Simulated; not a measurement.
# LiGe (quartet): PBE, BLYP, r2SCAN, B97M-V, PBE0, B3LYP over vertical spin and charge gaps, def2-QZVPP

How well do these functionals follow the top wave-function level for LiGe (quartet) over vertical spin and charge gaps?

The runs use an electronic-structure code, Gaussian basis; def2-QZVPP, all electrons in the functionals.

The runs, in order: PBE, BLYP, r2SCAN, B97M-V, PBE0, B3LYP, at charge 0, quartet; charge 0, doublet; charge 0, sextet; charge 1, triplet; charge 1, quintet.

10 further runs of the same task are left out: 10 set aside as unsound or not needed.

### Step 1. The system

The geometry is a PBE0/def2-TZVP stationary point (not a proven minimum). No spin-orbit coupling is included. The filled d shell of Ge may be among the frozen orbitals whatever the setting's name suggests; the logs give the count.

2 atoms, charge 0, spin multiplicity 4.

Atoms are counted from 1 here; the program's logs count them from 0.

Bond lengths: Ge1–Li2 2.394 Å.

No dispersion term is added; B97M-V holds VV10 nonlocal correlation. B3LYP takes the VWN-RPA correlation.

The geometry shown and the zero of energy belong to the point charge 0, quartet. The yardstick, RCCSD(T), and other wave-function levels (R restricted, U unrestricted, valence and pair active spaces) come from earlier runs.

### Step 2. PBE, charge 0, quartet

in.yaml

```yaml
crystal:
  periodic: [false, false, false]
  atoms:
    - {symbol: Ge, position_ang: [0.000000, 0.000000, 0.000000]}
    - {symbol: Li, position_ang: [0.000000, 0.000000, 2.394400]}
basis:
  gaussian: {orbitals: "def2-QZVPP.json"}
magnetization: {spin_polarized: true, initial_magnetization: 3}
hamiltonian: {xc: {name: PBE}}
output: {orbitals: {seedname: orbitals}}
```

Launch:

```console
$ dft run in.yaml --threads 1 --pin off --events-out ev --progress --plain --max-ram 2393MiB
```

Output, cut to the lines that bear on the results:

```text
Functional definition: PBE
  name "PBE"
  cite "Perdew, Burke & Ernzerhof, Phys. Rev. Lett. 77, 3865 (1996) doi:10.1103/PhysRevLett.77.3865"
  parent pbe
[...]
668 factors; their error is unknown
[...]
mean field -56713.32054032 eV, -2084.1760881876 hartree, gradient 4.2e-5 eV, S^2 3.750763; 0 other end points of the search recorded, 0 dependent functions left out
reference -56713.32059432 eV, -2084.1760901717 hartree; 19, 16 occupied and 105, 108 virtual orbitals, 668 factors
Total energy: -56713.32059432 eV, -2084.1760901717 hartree
```

Wall time 3.1 s (1 thread of Arm Neoverse V1, shared host).

From the report: ⟨S²⟩ of the determinant 3.751 (pure quartet: 3.75).

### Step 3. PBE, charge 0, doublet

Edit in.yaml of step 2 so:

```diff
@@ -7,3 +7,3 @@
   gaussian: {orbitals: "def2-QZVPP.json"}
-magnetization: {spin_polarized: true, initial_magnetization: 3}
+magnetization: {spin_polarized: true, initial_magnetization: 1}
 hamiltonian: {xc: {name: PBE}}
```

Same command.

Output, cut to the lines that bear on the results:

```text
Functional definition: PBE
  name "PBE"
  cite "Perdew, Burke & Ernzerhof, Phys. Rev. Lett. 77, 3865 (1996) doi:10.1103/PhysRevLett.77.3865"
  parent pbe
[...]
668 factors; their error is unknown
[...]
mean field -56713.01350937 eV, -2084.1648050079 hartree, gradient 1.6e-5 eV, S^2 1.572112; 19 other end points of the search recorded, 0 dependent functions left out
reference -56713.01355494 eV, -2084.1648066827 hartree; 18, 17 occupied and 106, 107 virtual orbitals, 668 factors
Total energy: -56713.01355494 eV, -2084.1648066827 hartree
```

It took 35 s on 1 thread of Arm Neoverse V1, shared host.

From the report: ⟨S²⟩ of the determinant 1.572 (pure doublet: 0.75). The determinant is far from a pure spin state, so its energy mixes those of several spin states (harmless only where they are near-degenerate, as at dissociation).

From charge 0, quartet: +0.307 eV.

### Step 4. PBE, charge 0, sextet

Edit in.yaml of step 3 so:

```diff
@@ -7,3 +7,3 @@
   gaussian: {orbitals: "def2-QZVPP.json"}
-magnetization: {spin_polarized: true, initial_magnetization: 1}
+magnetization: {spin_polarized: true, initial_magnetization: 5}
 hamiltonian: {xc: {name: PBE}}
```

Same command.

Output, cut to the lines that bear on the results:

```text
Functional definition: PBE
  name "PBE"
  cite "Perdew, Burke & Ernzerhof, Phys. Rev. Lett. 77, 3865 (1996) doi:10.1103/PhysRevLett.77.3865"
  parent pbe
[...]
668 factors; their error is unknown
[...]
mean field -56705.58568588 eV, -2083.8918375294 hartree, gradient 1.1e-5 eV, S^2 8.751276; 0 other end points of the search recorded, 0 dependent functions left out
reference -56705.58572760 eV, -2083.8918390628 hartree; 20, 15 occupied and 104, 109 virtual orbitals, 668 factors
Total energy: -56705.58572760 eV, -2083.8918390628 hartree
```

It took 3.8 s on 1 thread of Arm Neoverse V1, shared host.

From the report: ⟨S²⟩ of the determinant 8.751 (pure sextet: 8.75).

From charge 0, quartet: +7.735 eV.

### Step 5. PBE, charge 1, triplet

Edit in.yaml of step 4 so:

```diff
@@ -7,3 +7,4 @@
   gaussian: {orbitals: "def2-QZVPP.json"}
-magnetization: {spin_polarized: true, initial_magnetization: 5}
+total_charge: 1
+magnetization: {spin_polarized: true, initial_magnetization: 2}
 hamiltonian: {xc: {name: PBE}}
```

Same command.

Output, cut to the lines that bear on the results:

```text
Functional definition: PBE
  name "PBE"
  cite "Perdew, Burke & Ernzerhof, Phys. Rev. Lett. 77, 3865 (1996) doi:10.1103/PhysRevLett.77.3865"
  parent pbe
[...]
668 factors; their error is unknown
[...]
mean field -56706.64473289 eV, -2083.9307567894 hartree, gradient 4.2e-5 eV, S^2 2.002154; 6 other end points of the search recorded, 0 dependent functions left out
reference -56706.64477444 eV, -2083.9307583163 hartree; 18, 16 occupied and 106, 108 virtual orbitals, 668 factors
Total energy: -56706.64477444 eV, -2083.9307583163 hartree
```

It took 9.5 s on 1 thread of Arm Neoverse V1, shared host.

From the report: ⟨S²⟩ of the determinant 2.002 (pure triplet: 2.00).

From charge 0, quartet: +6.676 eV.

### Step 6. PBE, charge 1, quintet

Edit in.yaml of step 5 so:

```diff
@@ -8,3 +8,3 @@
 total_charge: 1
-magnetization: {spin_polarized: true, initial_magnetization: 2}
+magnetization: {spin_polarized: true, initial_magnetization: 4}
 hamiltonian: {xc: {name: PBE}}
```

Same command.

Output, cut to the lines that bear on the results:

```text
Functional definition: PBE
  name "PBE"
  cite "Perdew, Burke & Ernzerhof, Phys. Rev. Lett. 77, 3865 (1996) doi:10.1103/PhysRevLett.77.3865"
  parent pbe
[...]
668 factors; their error is unknown
[...]
mean field -56700.95630858 eV, -2083.7217110517 hartree, gradient 3.2e-5 eV, S^2 6.001244; 0 other end points of the search recorded, 0 dependent functions left out
reference -56700.95634792 eV, -2083.7217124975 hartree; 19, 15 occupied and 105, 109 virtual orbitals, 668 factors
Total energy: -56700.95634792 eV, -2083.7217124975 hartree
```

Wall time 2.7 s (1 thread of Arm Neoverse V1, shared host).

From the report: ⟨S²⟩ of the determinant 6.001 (pure quintet: 6.00).

From charge 0, quartet: +12.364 eV.

### Step 7. BLYP, charge 0, quartet

in.yaml

```yaml
crystal:
  periodic: [false, false, false]
  atoms:
    - {symbol: Ge, position_ang: [0.000000, 0.000000, 0.000000]}
    - {symbol: Li, position_ang: [0.000000, 0.000000, 2.394400]}
basis:
  gaussian: {orbitals: "def2-QZVPP.json"}
magnetization: {spin_polarized: true, initial_magnetization: 3}
hamiltonian: {xc: {name: BLYP}}
```

The command is unchanged.

Output, cut to the lines that bear on the results:

```text
Functional definition: BLYP
  name "BLYP"
  cite "Becke, Phys. Rev. A 38, 3098 (1988) doi:10.1103/PhysRevA.38.3098"
  cite "Lee, Yang & Parr, Phys. Rev. B 37, 785 (1988) doi:10.1103/PhysRevB.37.785"
[...]
668 factors; their error is unknown
[...]
mean field -56724.04352659 eV, -2084.5701506644 hartree, gradient 3.3e-5 eV, S^2 3.750471; 0 other end points of the search recorded, 0 dependent functions left out
reference -56724.04378443 eV, -2084.5701601401 hartree; 19, 16 occupied and 105, 108 virtual orbitals, 668 factors
Total energy: -56724.04378443 eV, -2084.5701601401 hartree
```

It took 3.9 s on 1 thread of Arm Neoverse V1, shared host.

From the report: ⟨S²⟩ of the determinant 3.750 (pure quartet: 3.75).

### Step 8. BLYP, charge 0, doublet

Edit in.yaml of step 7 so:

```diff
@@ -7,3 +7,3 @@
   gaussian: {orbitals: "def2-QZVPP.json"}
-magnetization: {spin_polarized: true, initial_magnetization: 3}
+magnetization: {spin_polarized: true, initial_magnetization: 1}
 hamiltonian: {xc: {name: BLYP}}
```

The command is unchanged.

Output, cut to the lines that bear on the results:

```text
Functional definition: BLYP
  name "BLYP"
  cite "Becke, Phys. Rev. A 38, 3098 (1988) doi:10.1103/PhysRevA.38.3098"
  cite "Lee, Yang & Parr, Phys. Rev. B 37, 785 (1988) doi:10.1103/PhysRevB.37.785"
[...]
668 factors; their error is unknown
[...]
mean field -56723.90887266 eV, -2084.5652022238 hartree, gradient 2.0e-5 eV, S^2 1.516348; 18 other end points of the search recorded, 0 dependent functions left out
reference -56723.90912250 eV, -2084.5652114052 hartree; 18, 17 occupied and 106, 107 virtual orbitals, 668 factors
Total energy: -56723.90912250 eV, -2084.5652114052 hartree
```

Run time: 38 s. Hardware: 1 thread of Arm Neoverse V1, shared host.

From the report: ⟨S²⟩ of the determinant 1.516 (pure doublet: 0.75). The determinant is far from a pure spin state, so its energy mixes those of several spin states (harmless only where they are near-degenerate, as at dissociation).

From charge 0, quartet: +0.135 eV.

### Step 9. BLYP, charge 0, sextet

Edit in.yaml of step 8 so:

```diff
@@ -7,3 +7,3 @@
   gaussian: {orbitals: "def2-QZVPP.json"}
-magnetization: {spin_polarized: true, initial_magnetization: 1}
+magnetization: {spin_polarized: true, initial_magnetization: 5}
 hamiltonian: {xc: {name: BLYP}}
```

The command is unchanged.

Output, cut to the lines that bear on the results:

```text
Functional definition: BLYP
  name "BLYP"
  cite "Becke, Phys. Rev. A 38, 3098 (1988) doi:10.1103/PhysRevA.38.3098"
  cite "Lee, Yang & Parr, Phys. Rev. B 37, 785 (1988) doi:10.1103/PhysRevB.37.785"
[...]
668 factors; their error is unknown
[...]
mean field -56715.92173921 eV, -2084.2716804836 hartree, gradient 7.7e-6 eV, S^2 8.750852; 0 other end points of the search recorded, 0 dependent functions left out
reference -56715.92203367 eV, -2084.2716913048 hartree; 20, 15 occupied and 104, 109 virtual orbitals, 668 factors
Total energy: -56715.92203367 eV, -2084.2716913048 hartree
```

Wall time 4 s (1 thread of Arm Neoverse V1, shared host).

From the report: ⟨S²⟩ of the determinant 8.751 (pure sextet: 8.75).

From charge 0, quartet: +8.122 eV.

### Step 10. BLYP, charge 1, triplet

Edit in.yaml of step 9 so:

```diff
@@ -7,3 +7,4 @@
   gaussian: {orbitals: "def2-QZVPP.json"}
-magnetization: {spin_polarized: true, initial_magnetization: 5}
+total_charge: 1
+magnetization: {spin_polarized: true, initial_magnetization: 2}
 hamiltonian: {xc: {name: BLYP}}
```

Same command.

Output, cut to the lines that bear on the results:

```text
Functional definition: BLYP
  name "BLYP"
  cite "Becke, Phys. Rev. A 38, 3098 (1988) doi:10.1103/PhysRevA.38.3098"
  cite "Lee, Yang & Parr, Phys. Rev. B 37, 785 (1988) doi:10.1103/PhysRevB.37.785"
[...]
668 factors; their error is unknown
[...]
mean field -56717.61955963 eV, -2084.3340742333 hartree, gradient 3.7e-5 eV, S^2 2.001538; 6 other end points of the search recorded, 0 dependent functions left out
reference -56717.61981666 eV, -2084.3340836789 hartree; 18, 16 occupied and 106, 108 virtual orbitals, 668 factors
Total energy: -56717.61981666 eV, -2084.3340836789 hartree
```

Wall time 11 s (1 thread of Arm Neoverse V1, shared host).

From the report: ⟨S²⟩ of the determinant 2.002 (pure triplet: 2.00).

From charge 0, quartet: +6.424 eV.

### Step 11. BLYP, charge 1, quintet

Edit in.yaml of step 10 so:

```diff
@@ -8,3 +8,3 @@
 total_charge: 1
-magnetization: {spin_polarized: true, initial_magnetization: 2}
+magnetization: {spin_polarized: true, initial_magnetization: 4}
 hamiltonian: {xc: {name: BLYP}}
```

Launched as before.

Output, cut to the lines that bear on the results:

```text
Functional definition: BLYP
  name "BLYP"
  cite "Becke, Phys. Rev. A 38, 3098 (1988) doi:10.1103/PhysRevA.38.3098"
  cite "Lee, Yang & Parr, Phys. Rev. B 37, 785 (1988) doi:10.1103/PhysRevB.37.785"
[...]
668 factors; their error is unknown
[...]
mean field -56711.43919648 eV, -2084.1069500764 hartree, gradient 2.0e-5 eV, S^2 6.000825; 0 other end points of the search recorded, 0 dependent functions left out
reference -56711.43947813 eV, -2084.1069604270 hartree; 19, 15 occupied and 105, 109 virtual orbitals, 668 factors
Total energy: -56711.43947813 eV, -2084.1069604270 hartree
```

Run time: 3.7 s. Hardware: 1 thread of Arm Neoverse V1, shared host.

From the report: ⟨S²⟩ of the determinant 6.001 (pure quintet: 6.00).

From charge 0, quartet: +12.604 eV.

### Step 12. r2SCAN, charge 0, quartet

in.yaml

```yaml
crystal:
  periodic: [false, false, false]
  atoms:
    - {symbol: Ge, position_ang: [0.000000, 0.000000, 0.000000]}
    - {symbol: Li, position_ang: [0.000000, 0.000000, 2.394400]}
basis:
  gaussian: {orbitals: "def2-QZVPP.json"}
magnetization: {spin_polarized: true, initial_magnetization: 3}
hamiltonian: {xc: {name: r2SCAN}}
```

Launched as before.

Output, cut to the lines that bear on the results:

```text
Functional definition: r2SCAN
  name "r2SCAN"
  cite "Furness, Kaplan, Ning, Perdew & Sun, J. Phys. Chem. Lett. 11, 8208 (2020) doi:10.1021/acs.jpclett.0c02405"
  cite "Furness, Kaplan, Ning, Perdew & Sun, J. Phys. Chem. Lett. 11, 9248 (2020) doi:10.1021/acs.jpclett.0c03077"
  parent r2scan
[...]
668 factors; their error is unknown
[...]
mean field -56722.09663430 eV, -2084.4986036927 hartree, gradient 2.4e-5 eV, S^2 3.751793; 0 other end points of the search recorded, 0 dependent functions left out
reference -56722.09666216 eV, -2084.4986047164 hartree; 19, 16 occupied and 105, 108 virtual orbitals, 668 factors
Total energy: -56722.09666216 eV, -2084.4986047164 hartree
```

It took 7.5 s on 1 thread of Arm Neoverse V1, shared host.

From the report: ⟨S²⟩ of the determinant 3.752 (pure quartet: 3.75).

### Step 13. r2SCAN, charge 0, doublet

Edit in.yaml of step 12 so:

```diff
@@ -7,3 +7,3 @@
   gaussian: {orbitals: "def2-QZVPP.json"}
-magnetization: {spin_polarized: true, initial_magnetization: 3}
+magnetization: {spin_polarized: true, initial_magnetization: 1}
 hamiltonian: {xc: {name: r2SCAN}}
```

Same command.

Output, cut to the lines that bear on the results:

```text
Functional definition: r2SCAN
  name "r2SCAN"
  cite "Furness, Kaplan, Ning, Perdew & Sun, J. Phys. Chem. Lett. 11, 8208 (2020) doi:10.1021/acs.jpclett.0c02405"
  cite "Furness, Kaplan, Ning, Perdew & Sun, J. Phys. Chem. Lett. 11, 9248 (2020) doi:10.1021/acs.jpclett.0c03077"
  parent r2scan
[...]
668 factors; their error is unknown
[...]
mean field -56721.80170002 eV, -2084.4877650578 hartree, gradient 6.7e-6 eV, S^2 1.673323; 15 other end points of the search recorded, 0 dependent functions left out
reference -56721.80172855 eV, -2084.4877661060 hartree; 18, 17 occupied and 106, 107 virtual orbitals, 668 factors
Total energy: -56721.80172855 eV, -2084.4877661060 hartree
```

It took 76 s on 1 thread of Arm Neoverse V1, shared host; peak memory 0.28 GiB.

From the report: ⟨S²⟩ of the determinant 1.673 (pure doublet: 0.75). The determinant is far from a pure spin state, so its energy mixes those of several spin states (harmless only where they are near-degenerate, as at dissociation).

From charge 0, quartet: +0.295 eV.

### Step 14. r2SCAN, charge 0, sextet

Edit in.yaml of step 13 so:

```diff
@@ -7,3 +7,3 @@
   gaussian: {orbitals: "def2-QZVPP.json"}
-magnetization: {spin_polarized: true, initial_magnetization: 1}
+magnetization: {spin_polarized: true, initial_magnetization: 5}
 hamiltonian: {xc: {name: r2SCAN}}
```

Same command.

Output, cut to the lines that bear on the results:

```text
Functional definition: r2SCAN
  name "r2SCAN"
  cite "Furness, Kaplan, Ning, Perdew & Sun, J. Phys. Chem. Lett. 11, 8208 (2020) doi:10.1021/acs.jpclett.0c02405"
  cite "Furness, Kaplan, Ning, Perdew & Sun, J. Phys. Chem. Lett. 11, 9248 (2020) doi:10.1021/acs.jpclett.0c03077"
  parent r2scan
[...]
668 factors; their error is unknown
[...]
mean field -56714.86758701 eV, -2084.2329411047 hartree, gradient 8.9e-5 eV, S^2 8.752460; 0 other end points of the search recorded, 0 dependent functions left out
reference -56714.86761924 eV, -2084.2329422892 hartree; 20, 15 occupied and 104, 109 virtual orbitals, 668 factors
Total energy: -56714.86761924 eV, -2084.2329422892 hartree
```

It took 8.5 s on 1 thread of Arm Neoverse V1, shared host.

From the report: ⟨S²⟩ of the determinant 8.752 (pure sextet: 8.75).

From charge 0, quartet: +7.229 eV.

### Step 15. r2SCAN, charge 1, triplet

Edit in.yaml of step 14 so:

```diff
@@ -7,3 +7,4 @@
   gaussian: {orbitals: "def2-QZVPP.json"}
-magnetization: {spin_polarized: true, initial_magnetization: 5}
+total_charge: 1
+magnetization: {spin_polarized: true, initial_magnetization: 2}
 hamiltonian: {xc: {name: r2SCAN}}
```

Launched as before.

Output, cut to the lines that bear on the results:

```text
Functional definition: r2SCAN
  name "r2SCAN"
  cite "Furness, Kaplan, Ning, Perdew & Sun, J. Phys. Chem. Lett. 11, 8208 (2020) doi:10.1021/acs.jpclett.0c02405"
  cite "Furness, Kaplan, Ning, Perdew & Sun, J. Phys. Chem. Lett. 11, 9248 (2020) doi:10.1021/acs.jpclett.0c03077"
  parent r2scan
[...]
668 factors; their error is unknown
[...]
mean field -56715.34719474 eV, -2084.2505663635 hartree, gradient 1.5e-5 eV, S^2 2.005702; 9 other end points of the search recorded, 0 dependent functions left out
reference -56715.34720912 eV, -2084.2505668921 hartree; 18, 16 occupied and 106, 108 virtual orbitals, 668 factors
Total energy: -56715.34720912 eV, -2084.2505668921 hartree
```

Run time: 31 s. Hardware: 1 thread of Arm Neoverse V1, shared host.

From the report: ⟨S²⟩ of the determinant 2.006 (pure triplet: 2.00).

From charge 0, quartet: +6.749 eV.

### Step 16. r2SCAN, charge 1, quintet

Edit in.yaml of step 15 so:

```diff
@@ -8,3 +8,3 @@
 total_charge: 1
-magnetization: {spin_polarized: true, initial_magnetization: 2}
+magnetization: {spin_polarized: true, initial_magnetization: 4}
 hamiltonian: {xc: {name: r2SCAN}}
```

The command is unchanged.

Output, cut to the lines that bear on the results:

```text
Functional definition: r2SCAN
  name "r2SCAN"
  cite "Furness, Kaplan, Ning, Perdew & Sun, J. Phys. Chem. Lett. 11, 8208 (2020) doi:10.1021/acs.jpclett.0c02405"
  cite "Furness, Kaplan, Ning, Perdew & Sun, J. Phys. Chem. Lett. 11, 9248 (2020) doi:10.1021/acs.jpclett.0c03077"
  parent r2scan
[...]
668 factors; their error is unknown
[...]
mean field -56710.34798973 eV, -2084.0668489681 hartree, gradient 2.7e-5 eV, S^2 6.002387; 0 other end points of the search recorded, 0 dependent functions left out
reference -56710.34800285 eV, -2084.0668494502 hartree; 19, 15 occupied and 105, 109 virtual orbitals, 668 factors
Total energy: -56710.34800285 eV, -2084.0668494502 hartree
```

Wall time 6.5 s (1 thread of Arm Neoverse V1, shared host).

From the report: ⟨S²⟩ of the determinant 6.002 (pure quintet: 6.00).

From charge 0, quartet: +11.749 eV.

### Step 17. B97M-V, charge 0, quartet

in.yaml

```yaml
crystal:
  periodic: [false, false, false]
  atoms:
    - {symbol: Ge, position_ang: [0.000000, 0.000000, 0.000000]}
    - {symbol: Li, position_ang: [0.000000, 0.000000, 2.394400]}
basis:
  gaussian: {orbitals: "def2-QZVPP.json"}
magnetization: {spin_polarized: true, initial_magnetization: 3}
hamiltonian: {xc: {name: B97M-V}}
```

Launched as before.

Output, cut to the lines that bear on the results:

```text
Functional definition: B97M-V
  name "B97M-V"
  cite "Mardirossian & Head-Gordon, J. Chem. Phys. 142, 074111 (2015) doi:10.1063/1.4907719"
  cite "Becke, J. Chem. Phys. 107, 8554 (1997) doi:10.1063/1.475007"
  cite "Vydrov & Van Voorhis, J. Chem. Phys. 133, 244103 (2010) doi:10.1063/1.3521275"
  # Of w^i u^j: cxij and so on, Table III.
[...]
  gx(w, u) = cx00 + cx01*u + cx02*u^2 + (cx10 + cx11*u)*w
[...]
  gos(w, u) = cos00 + cos01*u + cos03*u^3 + cos10*w + cos32*w^3*u^2
[...]
      + integral(e_c_pw_mod_opposite_spin*gos(b97_w_opposite, b97_u_opposite)) + vv10(b, c)
668 factors; their error is unknown
[...]
mean field -56712.20837096 eV, -2084.1352167171 hartree, gradient 2.3e-5 eV, S^2 3.752828; 0 other end points of the search recorded, 0 dependent functions left out
reference -56712.20844669 eV, -2084.1352195004 hartree; 19, 16 occupied and 105, 108 virtual orbitals, 668 factors
Total energy: -56712.20844669 eV, -2084.1352195004 hartree
```

Wall time 12 s (1 thread of Arm Neoverse V1, shared host).

From the report: ⟨S²⟩ of the determinant 3.753 (pure quartet: 3.75).

### Step 18. B97M-V, charge 0, doublet

Edit in.yaml of step 17 so:

```diff
@@ -7,3 +7,3 @@
   gaussian: {orbitals: "def2-QZVPP.json"}
-magnetization: {spin_polarized: true, initial_magnetization: 3}
+magnetization: {spin_polarized: true, initial_magnetization: 1}
 hamiltonian: {xc: {name: B97M-V}}
```

Same command.

Output, cut to the lines that bear on the results:

```text
Functional definition: B97M-V
  name "B97M-V"
  cite "Mardirossian & Head-Gordon, J. Chem. Phys. 142, 074111 (2015) doi:10.1063/1.4907719"
  cite "Becke, J. Chem. Phys. 107, 8554 (1997) doi:10.1063/1.475007"
  cite "Vydrov & Van Voorhis, J. Chem. Phys. 133, 244103 (2010) doi:10.1063/1.3521275"
  # Of w^i u^j: cxij and so on, Table III.
[...]
  gx(w, u) = cx00 + cx01*u + cx02*u^2 + (cx10 + cx11*u)*w
[...]
  gos(w, u) = cos00 + cos01*u + cos03*u^3 + cos10*w + cos32*w^3*u^2
[...]
      + integral(e_c_pw_mod_opposite_spin*gos(b97_w_opposite, b97_u_opposite)) + vv10(b, c)
668 factors; their error is unknown
[...]
mean field -56711.90893455 eV, -2084.1242126323 hartree, gradient 9.3e-6 eV, S^2 1.477698; 19 other end points of the search recorded, 0 dependent functions left out
reference -56711.90900269 eV, -2084.1242151362 hartree; 18, 17 occupied and 106, 107 virtual orbitals, 668 factors
Total energy: -56711.90900269 eV, -2084.1242151362 hartree
```

Wall time 1.9 min (1 thread of Arm Neoverse V1, shared host); peak memory 0.33 GiB.

From the report: ⟨S²⟩ of the determinant 1.478 (pure doublet: 0.75). The determinant is far from a pure spin state, so its energy mixes those of several spin states (harmless only where they are near-degenerate, as at dissociation).

From charge 0, quartet: +0.299 eV.

[end of part 1 of 2]
